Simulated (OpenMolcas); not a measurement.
# M06-L/def2-SVPD run of CH2Br2 (dibromomethane)

We compute energy and gradient of CH2Br2 (dibromomethane). 

The results are computed with OpenMolcas 26.06.

### Step 1. The system as given

The species is CH2Br2 (5 atoms), meant as a singlet with charge 0. As SMILES, `BrCBr`. The coordinates come from a PBE0-D4/def2-TZVP relaxation.

Bond lengths: Br1–C2 1.922 Å, C2–Br3 1.922 Å, C2–H4 1.084 Å, C2–H5 1.084 Å. Angles: Br1–C2–Br3 113.8°, Br1–C2–H4 107.8°, Br1–C2–H5 107.8°, Br3–C2–H4 107.8°, Br3–C2–H5 107.8°, H4–C2–H5 112.1°.

### Step 2. Energy and forces at M06-L/def2-SVPD

Input file run.inp:

```
&GATEWAY
BasLib=$CurrDir
Coord
5
angstrom
Br      -0.582370      -0.873340       1.500320
C       -0.105050       0.124070      -0.071970
Br       1.613500      -0.344140      -0.794330
H       -0.075830       1.173320       0.198040
H       -0.850250      -0.079900      -0.832070
Basis=def2-SVPD
Group=NoSym
&SEWARD
GridInput
Grid=UltraFine
End of Grid
&SCF
KSDFT=M06L
Thresholds=1e-10 1e-07 1e-07 1e-05
PrOrbitals=1 1
&ALASKA
```

The basis set def2-SVPD is read from a file made from the Basis Set Exchange's data (not shown).

Command:

```console
$ export MOLCAS_MEM=1860
$ pymolcas run.inp > run.log
```

Q: Predict the results. Wanted: total energy; dipole moment; HOMO energy; LUMO energy; HOMO–LUMO gap; largest force on an atom.

Answer, from the run:

At M06-L/def2-SVPD:

| quantity | value |
| --- | --- |
| total energy | -5186.77071 Eh |
| dipole moment | 1.37 D |
| HOMO energy | -7.21 eV |
| LUMO energy | -1.73 eV |
| HOMO–LUMO gap | 5.48 eV |
| largest force on an atom | 0.397 eV/Å |

What this shows: Mulliken charges run from -0.15 on Br1 to +0.20 on H4; in a basis this large or diffuse they mean little. The largest force is 0.40 eV/Å: the shape isn't a stationary point for this species at this level. Experiment gives 1.43 D for the dipole moment (NIST CCCBDB), so the computed value is 0.06 D (4 %) too low.

**Sources of the measured values.**

From NIST CCCBDB, for the gas: dipole moment 1.43 D.

Run time: the OpenMolcas run behind this (5 atoms in its input) took 50 s on one thread of Arm Neoverse V2. The host was shared with other jobs.
